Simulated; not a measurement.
## In3Se: relaxation of cell and atoms with PBEsol

Crystal: In3Se.

```
CELL_PARAMETERS angstrom
4.80376 0.00000 0.00000
0.00000 4.80376 0.00000
0.00000 0.00000 4.80376
ATOMIC_POSITIONS crystal
In 0.50000 0.50000 0.00000
In 0.50000 0.00000 0.50000
In 0.00000 0.50000 0.50000
Se 0.00000 0.00000 0.00000
```

The cell comes from a database or a generator and needn't be the stable form of this composition.

```
Program               : unnamed code
Task                  : relaxation of cell and atoms
Functional            : PBEsol
Potentials or basis   : built-in PAW
Cutoff                : 420 eV (not typed: the program's choice for these potentials)
k mesh                : 6 × 6 × 6
Occupations           : fermi-dirac, width 0.05 eV
Spin                  : no spin polarisation
Target pressure       : 20 GPa
Target pressure (GPa) : 20
```

```yaml
Relaxed_volume: 19.86 Å³/atom
Relaxed_cell: a = 4.299 Å, b = 4.299 Å, c = 4.299 Å, α = 90.00°, β = 90.00°, γ = 90.00°
Space_group_after_relaxing_to_0.05_Å: Pm-3m (No. 221)
Energy_change_on_relaxing_the_enthalpy_is_what_falls: +253.6 meV/atom
Ionic_steps: 8
Pressure_after_relaxing: 20.0 GPa
Band_gap_on_the_k_mesh: none (metal or under the smearing width)
```

The path:
| step | energy change (eV) | largest force (eV/Å) | volume (Å³) |
| --- | --- | --- | --- |
| 1 | 0.0000 | 0.0000 | 110.85 |
| 2 | -0.0280 | 0.0000 | 95.42 |
| 3 | 0.7735 | 0.0000 | 81.49 |
| 4 | 1.0820 | 0.0000 | 78.86 |
| 5 | 1.0045 | 0.0000 | 79.47 |
| 6 | 1.0087 | 0.0000 | 79.47 |
| 7 | 1.0142 | 0.0000 | 79.43 |
| 8 | 1.0142 | 0.0000 | 79.43 |

Final structure:
```
In Se
1.0
     4.29853    0.00000    0.00000
     0.00000    4.29853    0.00000
     0.00000    0.00000    4.29853
In Se
3 1
Direct
  0.50000 0.50000 0.00000
  0.50000 0.00000 0.50000
  0.00000 0.50000 0.50000
  0.00000 0.00000 0.00000
```

Levels at points of the mesh, in eV from the Fermi level:
```
              k point  band 26  band 27  band 28  band 29  band 30  band 31
   (0.00, 0.00, 0.00)    -1.81    -1.81     1.28     1.28     1.28     4.92
  (0.00, 0.00, -0.50)    -1.35    -0.74    -0.74    -0.56     0.73     4.82
 (0.00, -0.50, -0.50)    -1.43    -0.18    -0.18     1.55     1.55     2.14
(-0.50, -0.50, -0.50)    -4.70    -4.70    -4.70     4.19     4.19     4.19
```

Run time: 20 s on 2 threads of Arm Neoverse V1 (shared host), peak memory 0.42 GiB.

Caveat: the volume moved by over 15 %; the plane-wave basis is chosen anew once the cell has moved, so the energies of steps on either side of that aren't comparable; the PAW data sets come from PBE, with cores solved anew for the run's functional, which leaves a small shift of forces and pressure.
